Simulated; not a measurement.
# CH4BFOSi: single points with varied inputs

Aim: run CH4BFOSi under a spread of inputs, and see what each costs and gives.

Program: an electronic-structure code, Gaussian basis. Level of theory: the settings change from run to run. These are calculated values, not measurements.

### 1 The geometry

The structure was relaxed beforehand with PBE0-D4 in a triple-zeta def2 set.

SMILES `FB1OC[SiH2]1`, 9 atoms, charge 0, spin multiplicity 1.

Atoms are counted from 1 here; the program's logs count them from 0.

Bond lengths: F1–B2 1.315 Å, B2–O3 1.360 Å, B2–Si5 2.016 Å, O3–C4 1.465 Å, C4–Si5 1.917 Å, C4–H6 1.091 Å, C4–H7 1.091 Å, Si5–H8 1.487 Å, Si5–H9 1.487 Å. Angles: F1–B2–O3 121.8°, F1–B2–Si5 145.2°, O3–B2–Si5 93.0°, B2–O3–C4 104.2°, O3–C4–Si5 93.8°, O3–C4–H6 108.9°, O3–C4–H7 108.9°, Si5–C4–H6 117.2°, Si5–C4–H7 117.2°, H6–C4–H7 109.3°, B2–Si5–C4 69.0°, B2–Si5–H8 121.0°, B2–Si5–H9 121.0°, C4–Si5–H8 115.5°, C4–Si5–H9 115.5°, H8–Si5–H9 109.3°.

As a file:

```
F    -1.0330    2.1370    1.2822
B    -0.4969    1.0893    0.6960
O     0.4977    0.3701    1.2822
C     0.7966   -0.6856    0.3112
Si   -0.5195   -0.0819   -0.9444
H     1.8431   -0.6057    0.0141
H     0.6290   -1.6554    0.7818
H    -1.6417   -1.0233   -1.1977
H     0.0132    0.4093   -2.2424
```

### 2 wPBEh/ANO-RCC-VTZP

Set apart from the defaults: high accuracy.

Input file in.yaml:

```yaml
crystal:
  periodic: [false, false, false]
  atoms:
    - {symbol: F, position_ang: [-1.033044, 2.137000, 1.282194]}
    - {symbol: B, position_ang: [-0.496891, 1.089339, 0.696048]}
    - {symbol: O, position_ang: [0.497741, 0.370128, 1.282216]}
    - {symbol: C, position_ang: [0.796604, -0.685649, 0.311198]}
    - {symbol: Si, position_ang: [-0.519509, -0.081925, -0.944403]}
    - {symbol: H, position_ang: [1.843113, -0.605669, 0.014100]}
    - {symbol: H, position_ang: [0.629021, -1.655370, 0.781761]}
    - {symbol: H, position_ang: [-1.641709, -1.023346, -1.197710]}
    - {symbol: H, position_ang: [0.013174, 0.409294, -2.242403]}
basis:
  gaussian: {orbitals: ANO-RCC-VTZP}
hamiltonian: {xc: {name: wPBEh}}
accuracy: high
output: {forces: true}
```

Started as:

```console
$ dft run in.yaml --threads 2 --pin off --events-out ev --progress --plain --max-ram 4352MiB
```

Log, shortened:

```text
Functional definition: wPBEh
  name "wPBEh"
  cite "Heyd, Scuseria & Ernzerhof, J. Chem. Phys. 118, 8207 (2003) doi:10.1063/1.1564060"
  cite "Krukau, Vydrov, Izmaylov & Scuseria, J. Chem. Phys. 125, 224106 (2006) doi:10.1063/1.2404663"
  cite "Heyd & Scuseria, J. Chem. Phys. 120, 7274 (2004) doi:10.1063/1.1668634"
  cite "Ernzerhof & Perdew, J. Chem. Phys. 109, 3313 (1998) doi:10.1063/1.476928"
  cite "Perdew, Burke & Ernzerhof, Phys. Rev. Lett. 77, 3865 (1996) doi:10.1103/PhysRevLett.77.3865"
  parent pbe
[...]
4019 factors; integrals over basis functions are off by at most 3.4e-9 eV
143 factors; integrals over basis functions are off by at most 1.3e-9 eV
[...]
mean field -14436.65066506 eV, -530.5371264277 hartree, gradient 2.1e-8 eV, S^2 0.000000; 0 other end points of the search recorded, 0 dependent functions left out
[...]
reference -14436.65067134 eV, -530.5371266584 hartree; 23, 23 occupied and 187, 187 virtual orbitals, 4019 factors
Total energy: -14436.65067134 eV, -530.5371266584 hartree
Relativity: scalar
Atom 0 at    -1.033044     2.137000     1.282194 Å, force     0.002420    -0.014458    -0.013693 eV/Å
Atom 1 at    -0.496891     1.089339     0.696048 Å, force     0.023163     0.013862     0.047564 eV/Å
Atom 2 at     0.497741     0.370128     1.282216 Å, force    -0.035191     0.027723    -0.013508 eV/Å
Atom 3 at     0.796604    -0.685649     0.311198 Å, force     0.066201    -0.072351     0.005014 eV/Å
Atom 4 at    -0.519509    -0.081925    -0.944403 Å, force    -0.023229     0.003903    -0.029180 eV/Å
Atom 5 at     1.843113    -0.605669     0.014100 Å, force    -0.045859    -0.004286     0.018292 eV/Å
Atom 6 at     0.629021    -1.655370     0.781761 Å, force     0.011231     0.045062    -0.018045 eV/Å
Atom 7 at    -1.641709    -1.023346    -1.197710 Å, force     0.006225     0.004812    -0.001868 eV/Å
Atom 8 at     0.013174     0.409294    -2.242403 Å, force    -0.004961    -0.004267     0.005424 eV/Å
Dipole moment:     0.083474    -0.328867    -0.317442 e Å
```

Run time: 4.5 min. Hardware: 2 threads of Arm Neoverse V2, shared host; peak memory 1.7 GiB.

Largest force 0.098 eV/Å, dipole 2.23 D.

### 3 B2GP-PLYP/def2-SVP

This run has charge -1, multiplicity 2, atoms shaken by 0.08 Å, relativity set to scalar.

Input file in.yaml:

```yaml
crystal:
  periodic: [false, false, false]
  atoms:
    - {symbol: F, position_ang: [-0.968190, 2.153286, 1.268668]}
    - {symbol: B, position_ang: [-0.507071, 1.081293, 0.685065]}
    - {symbol: O, position_ang: [0.633430, 0.476812, 1.339422]}
    - {symbol: C, position_ang: [0.875652, -0.527842, 0.237556]}
    - {symbol: Si, position_ang: [-0.479510, -0.123110, -0.882069]}
    - {symbol: H, position_ang: [2.023187, -0.597427, 0.078259]}
    - {symbol: H, position_ang: [0.634030, -1.734558, 0.874025]}
    - {symbol: H, position_ang: [-1.717519, -0.989793, -1.186899]}
    - {symbol: H, position_ang: [0.119659, 0.337984, -2.244096]}
basis:
  gaussian: {orbitals: def2-SVP}
total_charge: -1
magnetization: {spin_polarized: true, initial_magnetization: 1}
hamiltonian: {xc: {name: B2GP-PLYP}, pseudopotentials: {relativity: scalar}}
output: {forces: true}
```

Same command.

Log, shortened:

```text
Functional definition: B2GP-PLYP
  name "B2GP-PLYP"
  cite "Karton, Tarnopolsky, Lamère, Schatz & Martin, J. Phys. Chem. A 112, 12868 (2008) doi:10.1021/jp801805p"
  cite "Becke, Phys. Rev. A 38, 3098 (1988) doi:10.1103/PhysRevA.38.3098"
  cite "Lee, Yang & Parr, Phys. Rev. B 37, 785 (1988) doi:10.1103/PhysRevB.37.785"
[...]
920 factors; integrals over basis functions are off by at most 1.3e-3 eV
[...]
mean field -14410.29655316 eV, -529.5686306787 hartree, gradient 7.9e-6 eV, S^2 0.755351; 2 other end points of the search recorded, 0 dependent functions left out
9 core orbitals not correlated: weight in the atoms' cores, before any rotation towards them, 1.000 or more for the frozen orbitals, at most 0.000 for the correlated occupied ones
reference -14410.29667546 eV, -529.5686351732 hartree; 15, 14 occupied and 70, 71 virtual orbitals, 920 factors
second order -22.16095975 eV of doubles, -0.00000000 eV of singles
[...]
Total energy: -14418.27462097 eV, -529.8618192631 hartree
Relativity: scalar
Atom 0 at    -0.968190     2.153286     1.268668 Å, force    -1.257486     2.471776     1.018674 eV/Å
Atom 1 at    -0.507071     1.081293     0.685065 Å, force     0.994606    -2.777437    -0.703219 eV/Å
Atom 2 at     0.633430     0.476812     1.339422 Å, force     0.298461    -0.828563    -1.940056 eV/Å
Atom 3 at     0.875652    -0.527842     0.237556 Å, force     2.439240    -3.695951     5.278862 eV/Å
Atom 4 at    -0.479510    -0.123110    -0.882069 Å, force    -1.906042     2.337233    -1.024390 eV/Å
Atom 5 at     2.023187    -0.597427     0.078259 Å, force    -1.644505     0.242660    -0.244197 eV/Å
Atom 6 at     0.634030    -1.734558     0.874025 Å, force     0.861995     3.058885    -1.885690 eV/Å
Atom 7 at    -1.717519    -0.989793    -1.186899 Å, force     0.476888     0.045398    -0.484523 eV/Å
Atom 8 at     0.119659     0.337984    -2.244096 Å, force    -0.263158    -0.854000    -0.015462 eV/Å
Dipole moment:     0.162602    -0.052174     0.030860 e Å
```

It took 10 s on 2 threads of Arm Neoverse V2, shared host; peak memory 0.3 GiB.

Largest force 6.890 eV/Å, ⟨S²⟩ 0.755.

### 4 CAM-B3LYP/cc-pVTZ

Set apart from the defaults: atoms shaken by 0.15 Å, high accuracy.

Input file in.yaml:

```yaml
crystal:
  periodic: [false, false, false]
  atoms:
    - {symbol: F, position_ang: [-0.816566, 1.782293, 1.046661]}
    - {symbol: B, position_ang: [-0.575052, 0.962013, 0.528686]}
    - {symbol: O, position_ang: [0.766539, 0.340022, 1.501330]}
    - {symbol: C, position_ang: [0.927621, -0.595247, 0.481823]}
    - {symbol: Si, position_ang: [-0.624950, -0.208326, -0.741089]}
    - {symbol: H, position_ang: [1.940847, -0.727538, 0.109822]}
    - {symbol: H, position_ang: [0.682436, -1.641204, 0.743932]}
    - {symbol: H, position_ang: [-1.560007, -1.396209, -1.175735]}
    - {symbol: H, position_ang: [0.319155, 0.450114, -2.224068]}
basis:
  gaussian: {orbitals: cc-pVTZ}
hamiltonian: {xc: {name: CAM-B3LYP}}
accuracy: high
output: {forces: true}
```

The command is unchanged.

Log, shortened:

```text
Functional definition: CAM-B3LYP
  name "CAM-B3LYP"
  cite "Yanai, Tew & Handy, Chem. Phys. Lett. 393, 51 (2004) doi:10.1016/j.cplett.2004.06.011"
  cite "Iikura, Tsuneda, Yanai & Hirao, J. Chem. Phys. 115, 3540 (2001) doi:10.1063/1.1383587"
  cite "Becke, Phys. Rev. A 38, 3098 (1988) doi:10.1103/PhysRevA.38.3098"
  cite "Lee, Yang & Parr, Phys. Rev. B 37, 785 (1988) doi:10.1103/PhysRevB.37.785"
  cite "Vosko, Wilk & Nusair, Can. J. Phys. 58, 1200 (1980) doi:10.1139/p80-159"
[...]
  # Exact exchange under (alpha + beta erf(omega r))/r, Becke's under what is left of 1/r.
[...]
3716 factors; integrals over basis functions are off by at most 3.3e-9 eV
523 factors; integrals over basis functions are off by at most 2.1e-9 eV
[...]
mean field -14413.68625273 eV, -529.6931998404 hartree, gradient 6.5e-8 eV, S^2 0.000000; 0 other end points of the search recorded, 0 dependent functions left out
[...]
Total energy: -14413.68627391 eV, -529.6932006187 hartree
Atom 0 at    -0.816566     1.782293     1.046661 Å, force   -11.135323    32.951327    18.864171 eV/Å
Atom 1 at    -0.575052     0.962013     0.528686 Å, force    11.854479   -27.136459   -11.138819 eV/Å
Atom 2 at     0.766539     0.340022     1.501330 Å, force    -2.424564     0.427024    -2.664228 eV/Å
Atom 3 at     0.927621    -0.595247     0.481823 Å, force    -0.449238    -2.719355    -0.820359 eV/Å
Atom 4 at    -0.624950    -0.208326    -0.741089 Å, force     3.399001    -4.736232    -7.264351 eV/Å
Atom 5 at     1.940847    -0.727538     0.109822 Å, force     0.133242     0.639453    -0.497991 eV/Å
Atom 6 at     0.682436    -1.641204     0.743932 Å, force     0.040560     0.064107     0.717421 eV/Å
Atom 7 at    -1.560007    -1.396209    -1.175735 Å, force     0.605712     1.350502     0.577626 eV/Å
Atom 8 at     0.319155     0.450114    -2.224068 Å, force    -2.023870    -0.840365     2.226529 eV/Å
Dipole moment:    -0.594843     0.041309    -0.321949 e Å
```

It took 24 s on 2 threads of Arm Neoverse V2, shared host; peak memory 1.4 GiB.

Largest force 39.568 eV/Å, dipole 3.25 D.

### 5 PBE0-DH/6-31++G**

Input file in.yaml:

```yaml
crystal:
  periodic: [false, false, false]
  atoms:
    - {symbol: F, position_ang: [-1.033044, 2.137000, 1.282194]}
    - {symbol: B, position_ang: [-0.496891, 1.089339, 0.696048]}
    - {symbol: O, position_ang: [0.497741, 0.370128, 1.282216]}
    - {symbol: C, position_ang: [0.796604, -0.685649, 0.311198]}
    - {symbol: Si, position_ang: [-0.519509, -0.081925, -0.944403]}
    - {symbol: H, position_ang: [1.843113, -0.605669, 0.014100]}
    - {symbol: H, position_ang: [0.629021, -1.655370, 0.781761]}
    - {symbol: H, position_ang: [-1.641709, -1.023346, -1.197710]}
    - {symbol: H, position_ang: [0.013174, 0.409294, -2.242403]}
basis:
  gaussian: {orbitals: "6-31++G**"}
hamiltonian: {xc: {name: PBE0-DH}}
output: {forces: true}
```

Same command.

Log, shortened:

```text
Functional definition: PBE0-DH
  name "PBE0-DH"
  cite "Brémond & Adamo, J. Chem. Phys. 135, 024106 (2011) doi:10.1063/1.3604569"
  cite "Perdew, Burke & Ernzerhof, Phys. Rev. Lett. 77, 3865 (1996) doi:10.1103/PhysRevLett.77.3865"
[...]
1069 factors; integrals over basis functions are off by at most 1.0e-3 eV
[...]
mean field -14407.08437997 eV, -529.4505854912 hartree, gradient 4.3e-6 eV, S^2 0.000000; 0 other end points of the search recorded, 0 dependent functions left out
9 core orbitals not correlated: weight in the atoms' cores, before any rotation towards them, 1.000 or more for the frozen orbitals, at most 0.000 for the correlated occupied ones
reference -14407.08442119 eV, -529.4505870063 hartree; 14, 14 occupied and 100, 100 virtual orbitals, 1069 factors
second order -22.58073768 eV of doubles, -0.00000000 eV of singles
[...]
Total energy: -14409.90701340 eV, -529.5543153567 hartree
Atom 0 at    -1.033044     2.137000     1.282194 Å, force    -0.110905     0.180535     0.074137 eV/Å
Atom 1 at    -0.496891     1.089339     0.696048 Å, force     0.198067    -0.274438    -0.070857 eV/Å
Atom 2 at     0.497741     0.370128     1.282216 Å, force     0.004181    -0.036584    -0.039059 eV/Å
Atom 3 at     0.796604    -0.685649     0.311198 Å, force     0.035814    -0.008182     0.044938 eV/Å
Atom 4 at    -0.519509    -0.081925    -0.944403 Å, force    -0.117738     0.010390    -0.169960 eV/Å
Atom 5 at     1.843113    -0.605669     0.014100 Å, force    -0.070276     0.012983     0.046957 eV/Å
Atom 6 at     0.629021    -1.655370     0.781761 Å, force     0.012550     0.084561    -0.005672 eV/Å
Atom 7 at    -1.641709    -1.023346    -1.197710 Å, force     0.077022     0.060822     0.026290 eV/Å
Atom 8 at     0.013174     0.409294    -2.242403 Å, force    -0.028715    -0.030087     0.093227 eV/Å
Dipole moment:     0.074310    -0.361928    -0.377118 e Å
```

It took 7.5 s on 2 threads of Arm Neoverse V2, shared host; peak memory 0.31 GiB.

Largest force 0.346 eV/Å, dipole 2.54 D.

(Part 1 of 2 ends here.)
